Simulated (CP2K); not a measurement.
**MgSi under changes of volume**

One of the cells (17.355 Å³/atom); the others are scaled copies at fixed shape and fractional positions:

```
Si Mg
1.0
     2.90839    0.00000    0.00000
     0.00000    2.90839    0.00000
     0.00000    0.00000    4.10343
Si Mg
1 1
Direct
  0.50000 0.50000 0.50000
  0.00000 0.00000 0.00000
```

The cell comes from a database or a generator and needn't be the stable form of this composition.

```yaml
Program: CP2K 2026.2
Functional: PBE
Potentials_or_basis: POTENTIAL_UZH Si GTH-PBE-q4, Mg GTH-PBE-q10; TZVP-MOLOPT-PBE-GTH basis
Density_cutoff: 19048 eV
k_mesh: 9 × 9 × 7
Occupations: fermi-dirac, width 0.05 eV
Spin: no spin polarisation
```

```csv
volume (Å³/atom),energy over the lowest point (meV/atom),pressure (GPa)
16.314,19.70,5.3
16.661,10.01,3.6
17.008,3.75,2.2
17.355,0.50,0.9
17.702,0.00,-0.3
18.049,?,?
18.396,6.06,-2.3
```

**Question.** What does the run at 18.049 Å³/atom give?

**Answer.** Energy over the lowest point 1.94 meV/atom; pressure -1.4 GPa.

Worked out: A Birch-Murnaghan fit of order 3 (a polynomial in V^(-2/3)) to the other rows has its minimum at 17.60 Å³/atom with B0 = V·E''(V) = 59 GPa and B' = 4.6 at fixed shape and positions, which overstates the stiffness. It gives 1.94 meV/atom at 18.049 Å³/atom, against the run's 1.94, and -dE/dV = -1.4 GPa, against -1.4.

Energies are extrapolated to zero smearing.

Caveats: the basis of atomic orbitals isn't converged, which shifts pressures, moduli and gaps.

Cost: 7 timed runs behind this (PBE single point; inputs of 2 atoms) took 24 to 27 s of wall time each (median 26 s), on one thread of Arm Neoverse V2. Launch command: `OMP_NUM_THREADS=1 cp2k.psmp -i mgsi_eos.inp -o mgsi_eos.out`. The hosts were shared with other jobs.
